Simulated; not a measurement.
# The cluster B₆H₂: trial inputs and their diagnosis

2 inputs were typed for the cluster B₆H₂. Each is run as it stands; the log then has to tell whether the result can be used.

Method: the settings change from run to run; program: unnamed code, Gaussian basis.

1 further run of the same task is left out (it didn't finish). Runs told in other sessions of the task aren't counted.

### Step 1. The geometry

The geometry comes from an earlier relaxation with PBE0-D4/def2-SVP; it is a stationary point, not always the lowest conformer.

8 atoms, charge 0, spin multiplicity 1.

Atoms are counted from 1 here; the program's logs count them from 0.

Bond lengths: B1–B2 1.690 Å, B1–B5 1.617 Å, B1–H7 1.195 Å, B2–B4 1.563 Å, B2–B5 1.758 Å, B2–B6 1.755 Å, B3–B4 1.617 Å, B3–B6 1.690 Å, B3–H8 1.195 Å, B4–B6 1.758 Å, B5–B6 1.563 Å. Angles: B2–B1–B5 64.2°, B2–B1–H7 141.6°, B5–B1–H7 154.2°, B1–B2–B4 172.4°, B1–B2–B5 55.9°, B1–B2–B6 108.7°, B4–B2–B5 116.5°, B4–B2–B6 63.7°, B5–B2–B6 52.8°, B4–B3–B6 64.2°, B4–B3–H8 154.2°, B6–B3–H8 141.6°, B2–B4–B3 123.4°, B2–B4–B6 63.5°, B3–B4–B6 59.9°, B1–B5–B2 59.9°, B1–B5–B6 123.4°, B2–B5–B6 63.5° and more.

### Step 2. Input 1

File in.yaml:

```yaml
crystal:
  periodic: [false, false, false]
  atoms:
    - {symbol: B, position_ang: [1.067577, 1.112881, 1.483485]}
    - {symbol: B, position_ang: [0.125745, 0.862565, 0.102461]}
    - {symbol: B, position_ang: [-1.067686, -1.112871, -1.483432]}
    - {symbol: B, position_ang: [-0.729737, 0.428499, -1.132031]}
    - {symbol: B, position_ang: [0.729519, -0.428483, 1.132182]}
    - {symbol: B, position_ang: [-0.125325, -0.862576, -0.102756]}
    - {symbol: H, position_ang: [1.561953, 1.984361, 2.134104]}
    - {symbol: H, position_ang: [-1.562056, -1.984376, -2.134012]}
basis:
  gaussian: {orbitals: pcseg-2, final_grid: {core_spheres: 1, valence_spheres: 1, degree: 5}}
hamiltonian: {xc: {name: PBE}}
```

Started as:

```sh
$ dft run in.yaml --threads 4 --pin off --events-out ev --progress --plain --max-ram 3916MiB
```

Log:

```text
Functional definition: PBE
  name "PBE"
  cite "Perdew, Burke & Ernzerhof, Phys. Rev. Lett. 77, 3865 (1996) doi:10.1103/PhysRevLett.77.3865"
  parent pbe
  parameter kappa = 0.804
  parameter beta = 0.06672455060314922
  exchange = pbe_x(kappa = kappa, mu = beta*pi^2/3)
  correlation = pbe_c(beta = beta)
1172 factors; their error is unknown
mean field evaluation 1: about -4069.8011 eV, gradient 5.4e1 eV
mean field evaluation 2: about -4046.3147 eV, gradient 8.9e1 eV
mean field evaluation 4: about -4079.5481 eV, gradient 8.0e0 eV
mean field evaluation 8: about -4050.8163 eV, gradient 6.9e1 eV
mean field evaluation 16: about -4058.9355 eV, gradient 1.9e0 eV
mean field evaluation 32: about -4058.9081 eV, gradient 1.3e-2 eV
mean field -4058.89543588 eV, -149.1616560503 hartree, gradient 1.5e-5 eV, S^2 0.000000; 1 other end points of the search recorded, 0 dependent functions left out
reference -4058.89548446 eV, -149.1616578359 hartree; 16, 16 occupied and 192, 192 virtual orbitals, 1172 factors
Total energy: -4058.89548446 eV, -149.1616578359 hartree
```

Wall time 2.2 s (4 threads of Arm Neoverse V2, shared host).

What is wrong: The run converged, but a converged run isn't a right one. The integration grid is far too coarse. Its energy carries the error of the grid. Fix: drop final_grid and take the default grid.

### Step 3. Input 2

File in.yaml:

```yaml
crystal:
  periodic: [false, false, false]
  atoms:
    - {symbol: B, position_ang: [1.067577, 1.112881, 1.483485]}
    - {symbol: B, position_ang: [0.125745, 0.862565, 0.102461]}
    - {symbol: B, position_ang: [-1.067686, -1.112871, -1.483432]}
    - {symbol: B, position_ang: [-0.729737, 0.428499, -1.132031]}
    - {symbol: B, position_ang: [0.729519, -0.428483, 1.132182]}
    - {symbol: B, position_ang: [-0.125325, -0.862576, -0.102756]}
    - {symbol: H, position_ang: [1.561953, 1.984361, 2.134104]}
    - {symbol: H, position_ang: [-1.562056, -1.984376, -2.134012]}
basis:
  gaussian: {orbitals: cc-pVTZ, final_grid: {core_spheres: 1, valence_spheres: 1, degree: 3}}
hamiltonian: {xc: {name: PBE}}
```

Launched as before.

Log, shortened:

```text
Functional definition: PBE
  name "PBE"
  cite "Perdew, Burke & Ernzerhof, Phys. Rev. Lett. 77, 3865 (1996) doi:10.1103/PhysRevLett.77.3865"
  parent pbe
[...]
1392 factors; their error is unknown
[...]
a density is far from that of the atoms, so the factors are made again for it
1637 factors; integrals over basis functions are off by at most 4.0e-4 eV
mean field -4118.92638275 eV, -151.3677526575 hartree, gradient 1.5e-5 eV, S^2 0.000000; 0 other end points of the search recorded, 0 dependent functions left out
reference -4118.92668945 eV, -151.3677639284 hartree; 16, 16 occupied and 192, 192 virtual orbitals, 1637 factors
Total energy: -4118.92668945 eV, -151.3677639284 hartree
```

Wall time 5.5 s (4 threads of Arm Neoverse V2, shared host).

What is wrong: The run converged, but a converged run isn't a right one. The integration grid is far too coarse. Its energy carries the error of the grid. Fix: drop final_grid and take the default grid.

### Step 4. How the tries ended

| input | level | ended | cause | time |
| --- | --- | --- | --- | --- |
| 1 | PBE/pcseg-2 | converged | the integration grid is far too coarse | 2.2 s |
| 2 | PBE/cc-pVTZ | converged | the integration grid is far too coarse | 5.5 s |

In words: 2 converged. The dangerous case is the input that converges on a wrong geometry, charge, spin, basis or grid: often only a look at the input shows it.
